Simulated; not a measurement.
# C20H12 (per): levels of theory

The task, for C20H12 (per): compare levels of theory; the runs are relaxing the atoms and single point.

Computed with an electronic-structure code (DFT custom functional, Gaussian basis def2-SVP, and further levels as typed in the inputs, unless a step's input says otherwise).

**Experimental background.**

Perylene, C₂₀H₁₂: the free molecule in the gas phase

Photoelectron spectroscopy with 14 eV photons on an effusive beam gives the two fastest electron bands of the ground state at kinetic energies of 7.0 and 5.1 eV [1]. Subtraction from the photon energy puts the binding energies at 7.0 and 8.9 eV. The first agrees with the vertical ionisation energy of 7 eV quoted from earlier work [1].

Time-resolved photoelectron spectroscopy, 300 fs after a 400 nm pump, shows new bands at kinetic energies of 8.2 and 10.1 eV in the difference spectrum, attributed to ionisation of S₁ into D₀ and D₁ respectively [1]. The energies point to the reverse order, since the faster electrons must leave the ion in its lower state, D₀.

Electronic spectroscopy places the S₁ (¹B₃u) ← S₀ (¹Ag) 0–0 transition at 24067.4 cm⁻¹, a value quoted from earlier work [2]. This is a difference between vibrational ground levels, so a vertical excitation energy computed at the ground-state geometry should lie above it.

IR-UV ion dip spectroscopy of molecules cooled in an argon jet gives the CH-stretch region. The strongest band, at 3063.8 cm⁻¹, belongs to a close group; a broad structure higher up appears to hold three overlapping bands, the middle one at 3095.9 cm⁻¹, and a weak, sharp band lies at 3118 cm⁻¹ [2]. Anharmonicity lowers CH-stretch fundamentals by roughly 4% from their harmonic frequencies.

Sources

[1] "Femtosecond photoelectron and photoion spectrometer with vacuum ultraviolet probe pulses" (2014, arXiv:1404.3039)
[2] "High-resolution IR absorption spectroscopy of polycyclic aromatic hydrocarbons in the 3 {\mu}m region: Role of periphery" (2016, arXiv:1609.09325)

This is context; the session makes no direct comparison.

### Step 1. Starting point

Bond lengths (14 of 36 bonds, heavy atoms first): C1–C2 1.365 Å, C2–C3 1.382 Å, C3–C4 1.390 Å, C4–C5 1.397 Å, C5–C6 1.411 Å, C6–C7 1.418 Å, C7–C8 1.440 Å, C8–C9 1.410 Å, C9–C10 1.385 Å, C10–C11 1.357 Å, C11–C12 1.410 Å, C12–C13 1.393 Å, C13–C14 1.394 Å, C14–C15 1.391 Å. Angles (14 of 60 angles, heavy atoms first): C1–C2–C3 122.0°, C2–C1–C18 117.9°, C2–C3–C4 119.3°, C2–C3–C19 119.9°, C4–C3–C19 120.8°, C3–C4–C5 121.5°, C4–C5–C6 117.6°, C5–C6–C7 123.0°, C6–C7–C8 121.4°, C6–C7–C19 117.5°, C8–C7–C19 121.1°, C7–C8–C9 125.2°, C7–C8–C20 118.8°, C9–C8–C20 116.0°.

As a file:

```xyz
32

C     3.3041   -1.7825   -0.3390
C     3.7038   -0.5043   -0.0749
C     2.7982    0.5165    0.1465
C     3.2688    1.7949    0.4243
C     2.3947    2.8632    0.6370
C     1.0109    2.5965    0.5742
C     0.4832    1.3068    0.3097
C    -0.9365    1.0697    0.2732
C    -1.9299    2.0468    0.4903
C    -3.2878    1.7791    0.4300
C    -3.7149    0.5213    0.1512
C    -2.8053   -0.5308   -0.0788
C    -3.2828   -1.8183   -0.3119
C    -2.3872   -2.8623   -0.5377
C    -1.0185   -2.6194   -0.5033
C    -0.4793   -1.3265   -0.2289
C     0.9120   -1.0575   -0.1684
C     1.9282   -2.0428   -0.3805
C     1.4092    0.2492    0.1048
C    -1.4129   -0.2664   -0.0232
H     4.0150   -2.5709   -0.5119
H     4.8095   -0.3136   -0.0324
H     4.3426    2.0017    0.4594
H     2.7742    3.8363    0.8546
H     0.3692    3.4747    0.7763
H    -1.6345    3.0877    0.7015
H    -4.0184    2.5982    0.5885
H    -4.7894    0.3130    0.1178
H    -4.3396   -2.0007   -0.3629
H    -2.7637   -3.8757   -0.7630
H    -0.3767   -3.4622   -0.6887
H     1.6451   -3.0870   -0.6078
```

### Step 2. Relaxing the atoms: C20H12 (per), charge +2

Input file input.yaml:

```yaml
crystal:
  periodic: [false, false, false]
  atoms:
    - { symbol: C, position_ang: [3.30405628, -1.7824649, -0.33904503] }
    - { symbol: C, position_ang: [3.70375507, -0.50434388, -0.07485759] }
    - { symbol: C, position_ang: [2.79823259, 0.51645999, 0.14650182] }
    - { symbol: C, position_ang: [3.26881782, 1.79493135, 0.42434622] }
    - { symbol: C, position_ang: [2.39471318, 2.86320573, 0.63703034] }
    - { symbol: C, position_ang: [1.01091323, 2.5965364, 0.57422523] }
    - { symbol: C, position_ang: [0.48323367, 1.30675932, 0.30969953] }
    - { symbol: C, position_ang: [-0.9365065, 1.06969148, 0.27323716] }
    - { symbol: C, position_ang: [-1.92993785, 2.04679007, 0.49029245] }
    - { symbol: C, position_ang: [-3.28777513, 1.77914164, 0.43002969] }
    - { symbol: C, position_ang: [-3.71493944, 0.52132111, 0.15120877] }
    - { symbol: C, position_ang: [-2.80531417, -0.53076766, -0.07877083] }
    - { symbol: C, position_ang: [-3.28282792, -1.81829876, -0.31193022] }
    - { symbol: C, position_ang: [-2.38721914, -2.86233285, -0.53772325] }
    - { symbol: C, position_ang: [-1.01852271, -2.61943141, -0.5033065] }
    - { symbol: C, position_ang: [-0.47929594, -1.32650882, -0.22893286] }
    - { symbol: C, position_ang: [0.91197742, -1.05750762, -0.16839817] }
    - { symbol: C, position_ang: [1.92822798, -2.04283813, -0.38049609] }
    - { symbol: C, position_ang: [1.40915543, 0.24920699, 0.10482833] }
    - { symbol: C, position_ang: [-1.4128789, -0.26641885, -0.02316472] }
    - { symbol: H, position_ang: [4.01496148, -2.57093262, -0.51187415] }
    - { symbol: H, position_ang: [4.80951645, -0.31358728, -0.03236383] }
    - { symbol: H, position_ang: [4.34263946, 2.00174805, 0.45935947] }
    - { symbol: H, position_ang: [2.77420978, 3.83633069, 0.85457338] }
    - { symbol: H, position_ang: [0.36923493, 3.47470627, 0.77628788] }
    - { symbol: H, position_ang: [-1.63454784, 3.08766163, 0.70150087] }
    - { symbol: H, position_ang: [-4.01843764, 2.59818663, 0.58854331] }
    - { symbol: H, position_ang: [-4.78938437, 0.31297077, 0.11783088] }
    - { symbol: H, position_ang: [-4.33964937, -2.00068118, -0.36287104] }
    - { symbol: H, position_ang: [-2.76372657, -3.87572738, -0.76295841] }
    - { symbol: H, position_ang: [-0.37671079, -3.46219417, -0.68871996] }
    - { symbol: H, position_ang: [1.64508295, -3.08696708, -0.60776454] }
total_charge: 2
basis:
  gaussian: { orbitals: def2-SVP }
hamiltonian:
  xc: { name: B3LYP }
relax:
  f_tol: 0.015
  max_steps: 80
output:
  orbitals: {}
```

The run is started by

```console
> dft run input.yaml --threads 8 --pin off --max-ram 20480MiB --backend cpu --events-out ev --progress --plain --runs-dir out
```

What it wrote:

```text
Warning: RAYON_NUM_THREADS=8 ignored (pool sized by the plan → 8); use --threads N
The last accepted step is kept in <dir> (removed where the run ends without a failure and the disk answers)
Engine: dft, aarch64-unknown-linux-gnu
Functional definition: B3LYP
  parameter a0 = 0.2
  parameter ax = 0.72
  parameter ac = 0.81
  exchange = (1 - a0 - ax)*slater_x + ax*b88_x + a0*exact_x
  correlation = (1 - ac)*vwn_rpa_c + ac*lyp_c
4017 factors; integrals over basis functions are off by at most 3.8e-4 eV
mean field evaluation 1: about -20881.3347 eV, gradient 8.8e1 eV
mean field evaluation 2: about -20877.4317 eV, gradient 9.8e1 eV
mean field evaluation 4: about -20903.7071 eV, gradient 9.8e0 eV
mean field evaluation 8: about -20904.0967 eV, gradient 7.2e-1 eV
mean field evaluation 16: about -20904.0982 eV, gradient 3.9e-4 eV
mean field -20904.09815351 eV, -768.2114378350 hartree, gradient 5.3e-5 eV, S^2 0.000000; 0 other end points of the search recorded, 0 dependent functions left out
the calculation of the forces begins
reference -20904.09856671 eV, -768.2114530196 hartree; 65, 65 occupied and 275, 275 virtual orbitals, 4017 factors
relax step   1: F+E_penalty+E_count = -20904.09815351 eV  Δ(F+E_penalty+E_count) = +0.000e0 eV  max|allowed force component| = 2.753e0 eV/Å  Δτ_max = 0.0000 Å  (33 SCF iters, accepted)
these checks for a lower state are left out or cut short: starts, cluster_reference, orbital_swaps, neighbouring_geometries, increment
4017 factors; integrals over basis functions are off by at most 5.6e-4 eV
mean field -20904.42668546 eV, -768.2235111611 hartree, gradient 1.3e-5 eV, S^2 0.000000; 0 other end points of the search recorded, 0 dependent functions left out
the calculation of the forces begins
reference -20904.42709951 eV, -768.2235263776 hartree; 65, 65 occupied and 275, 275 virtual orbitals, 4017 factors
relax step   2: F+E_penalty+E_count = -20904.42668546 eV  Δ(F+E_penalty+E_count) = -3.285e-1 eV  max|allowed force component| = 8.978e-1 eV/Å  Δτ_max = 0.0632 Å  (37 SCF iters, accepted)
these checks for a lower state are left out or cut short: starts, cluster_reference, orbital_swaps, neighbouring_geometries, increment
4017 factors; integrals over basis functions are off by at most 6.5e-4 eV
mean field evaluation 32: about -20904.4730 eV, gradient 5.5e-4 eV
mean field -20904.47304995 eV, -768.2252150251 hartree, gradient 2.3e-5 eV, S^2 0.000000; 0 other end points of the search recorded, 0 dependent functions left out
the calculation of the forces begins
reference -20904.47346432 eV, -768.2252302528 hartree; 65, 65 occupied and 275, 275 virtual orbitals, 4017 factors
relax step   3: F+E_penalty+E_count = -20904.47304995 eV  Δ(F+E_penalty+E_count) = -4.636e-2 eV  max|allowed force component| = 3.932e-2 eV/Å  Δτ_max = 0.0419 Å  (37 SCF iters, accepted)
these checks for a lower state are left out or cut short: starts, cluster_reference, orbital_swaps, neighbouring_geometries, increment
4017 factors; integrals over basis functions are off by at most 6.2e-4 eV
mean field -20904.47391184 eV, -768.2252466987 hartree, gradient 2.1e-5 eV, S^2 0.000000; 0 other end points of the search recorded, 0 dependent functions left out
the calculation of the forces begins
reference -20904.47432626 eV, -768.2252619283 hartree; 65, 65 occupied and 275, 275 virtual orbitals, 4017 factors
relax step   4: F+E_penalty+E_count = -20904.47391184 eV  Δ(F+E_penalty+E_count) = -8.619e-4 eV  max|allowed force component| = 7.997e-3 eV/Å  Δτ_max = 0.0134 Å  (29 SCF iters, accepted)
4017 factors; integrals over basis functions are off by at most 6.2e-4 eV
mean field -20904.47391184 eV, -768.2252466987 hartree, gradient 2.1e-5 eV, S^2 0.000000; 1 other end points of the search recorded, 0 dependent functions left out
the calculation of the forces begins
reference -20904.47432626 eV, -768.2252619283 hartree; 65, 65 occupied and 275, 275 virtual orbitals, 4017 factors
Total energy: -20904.47432626 eV, -768.2252619283 hartree
Atom 0 at     3.275352    -1.833625    -0.343421 Å, force     0.000165    -0.001213     0.000118 eV/Å
Atom 1 at     3.722506    -0.531015    -0.072226 Å, force    -0.000514     0.000478    -0.001633 eV/Å
Atom 2 at     2.801155     0.519712     0.148618 Å, force     0.002849    -0.000954    -0.000310 eV/Å
Atom 3 at     3.264880     1.828394     0.420312 Å, force    -0.000314    -0.000412     0.001374 eV/Å
Atom 4 at     2.361262     2.879657     0.640802 Å, force    -0.000349     0.001699     0.000230 eV/Å
Atom 5 at     0.999312     2.634008     0.593291 Å, force     0.002766     0.000406     0.000562 eV/Å
Atom 6 at     0.473110     1.326237     0.322591 Å, force    -0.000588    -0.002170    -0.004130 eV/Å
Atom 7 at    -0.937997     1.063001     0.271267 Å, force    -0.000865    -0.001010     0.001304 eV/Å
Atom 8 at    -1.917192     2.089155     0.491437 Å, force    -0.004002     0.000821    -0.000271 eV/Å
Atom 9 at    -3.276122     1.828128     0.438832 Å, force     0.001291     0.002013     0.001194 eV/Å
Atom 10 at    -3.723219     0.526418     0.163468 Å, force     0.001813    -0.002007     0.000197 eV/Å
Atom 11 at    -2.801708    -0.523626    -0.060040 Å, force    -0.002545     0.000503    -0.001811 eV/Å
Atom 12 at    -3.265301    -1.831476    -0.335819 Å, force     0.000012    -0.002874     0.000484 eV/Å
Atom 13 at    -2.361618    -2.882257    -0.558804 Å, force    -0.002200    -0.000082     0.001138 eV/Å
Atom 14 at    -0.999757    -2.637171    -0.508118 Å, force    -0.001351     0.000834    -0.000387 eV/Å
Atom 15 at    -0.473658    -1.330202    -0.233450 Å, force     0.000223     0.004116    -0.000873 eV/Å
Atom 16 at     0.937404    -1.067383    -0.180220 Å, force     0.000650     0.000647     0.004541 eV/Å
Atom 17 at     1.916461    -2.094553    -0.396087 Å, force     0.003232    -0.001144     0.000185 eV/Å
Atom 18 at     1.393152     0.257520     0.096640 Å, force    -0.007997    -0.001028    -0.000583 eV/Å
Atom 19 at    -1.393709    -0.261567    -0.007144 Å, force     0.007535     0.000620     0.001535 eV/Å
Atom 20 at     3.995627    -2.636960    -0.512000 Å, force    -0.000131     0.000558     0.000047 eV/Å
Atom 21 at     4.795361    -0.321536    -0.030446 Å, force     0.000112     0.000869     0.000742 eV/Å
Atom 22 at     4.341368     2.018986     0.458112 Å, force     0.001270     0.000344    -0.000810 eV/Å
Atom 23 at     2.730845     3.886014     0.848710 Å, force    -0.000840    -0.000503     0.000652 eV/Å
Atom 24 at     0.322435     3.470009     0.768256 Å, force     0.000741     0.000047     0.001182 eV/Å
Atom 25 at    -1.600402     3.109049     0.708244 Å, force    -0.000831     0.002604    -0.001329 eV/Å
Atom 26 at    -3.996446     2.630671     0.610929 Å, force     0.000402    -0.000132    -0.000537 eV/Å
Atom 27 at    -4.796026     0.316900     0.120669 Å, force    -0.000148    -0.000301     0.000338 eV/Å
Atom 28 at    -4.341800    -2.021936    -0.374435 Å, force    -0.000727    -0.000174    -0.000857 eV/Å
Atom 29 at    -2.730984    -3.887831    -0.770765 Å, force    -0.000530     0.000223     0.000452 eV/Å
Atom 30 at    -0.322744    -3.472711    -0.684532 Å, force    -0.000764    -0.001336    -0.001130 eV/Å
Atom 31 at     1.599506    -3.115364    -0.608351 Å, force     0.001634    -0.001441    -0.001615 eV/Å
Dipole moment:    -0.000032     0.000036    -0.000139 e Å
```

It took 78 s on 8 threads of Arm Neoverse V2, shared host; peak memory 2.8 GiB.

The steps of the relaxation:

| step | energy from step 1 (eV) | largest force component (eV/Å) |
| --- | --- | --- |
| 1 | 0.0000 | 2.7528 |
| 2 | -0.3285 | 0.8978 |
| 3 | -0.3749 | 0.0393 |
| 4 | -0.3758 | 0.0080 |

Step 1 is the start.

Before: Bond lengths (14 of 36 bonds, heavy atoms first): C1–C2 1.365 Å, C2–C3 1.382 Å, C3–C4 1.390 Å, C4–C5 1.397 Å, C5–C6 1.411 Å, C6–C7 1.418 Å, C7–C8 1.440 Å, C8–C9 1.410 Å, C9–C10 1.385 Å, C10–C11 1.357 Å, C11–C12 1.410 Å, C12–C13 1.393 Å, C13–C14 1.394 Å, C14–C15 1.391 Å. Angles (14 of 60 angles, heavy atoms first): C1–C2–C3 122.0°, C2–C1–C18 117.9°, C2–C3–C4 119.3°, C2–C3–C19 119.9°, C4–C3–C19 120.8°, C3–C4–C5 121.5°, C4–C5–C6 117.6°, C5–C6–C7 123.0°, C6–C7–C8 121.4°, C6–C7–C19 117.5°, C8–C7–C19 121.1°, C7–C8–C9 125.2°, C7–C8–C20 118.8°, C9–C8–C20 116.0°.

After: Bond lengths (14 of 36 bonds, heavy atoms first): C1–C2 1.404 Å, C2–C3 1.415 Å, C3–C4 1.415 Å, C4–C5 1.404 Å, C5–C6 1.385 Å, C6–C7 1.435 Å, C7–C8 1.436 Å, C8–C9 1.435 Å, C9–C10 1.385 Å, C10–C11 1.404 Å, C11–C12 1.415 Å, C12–C13 1.415 Å, C13–C14 1.404 Å, C14–C15 1.385 Å. Angles (14 of 60 angles, heavy atoms first): C1–C2–C3 120.8°, C2–C1–C18 119.7°, C2–C3–C4 120.2°, C2–C3–C19 119.9°, C4–C3–C19 119.9°, C3–C4–C5 120.8°, C4–C5–C6 119.7°, C5–C6–C7 121.9°, C6–C7–C8 122.3°, C6–C7–C19 118.4°, C8–C7–C19 119.3°, C7–C8–C9 122.3°, C7–C8–C20 119.4°, C9–C8–C20 118.4°.

(Part 1 of 2 ends here.)
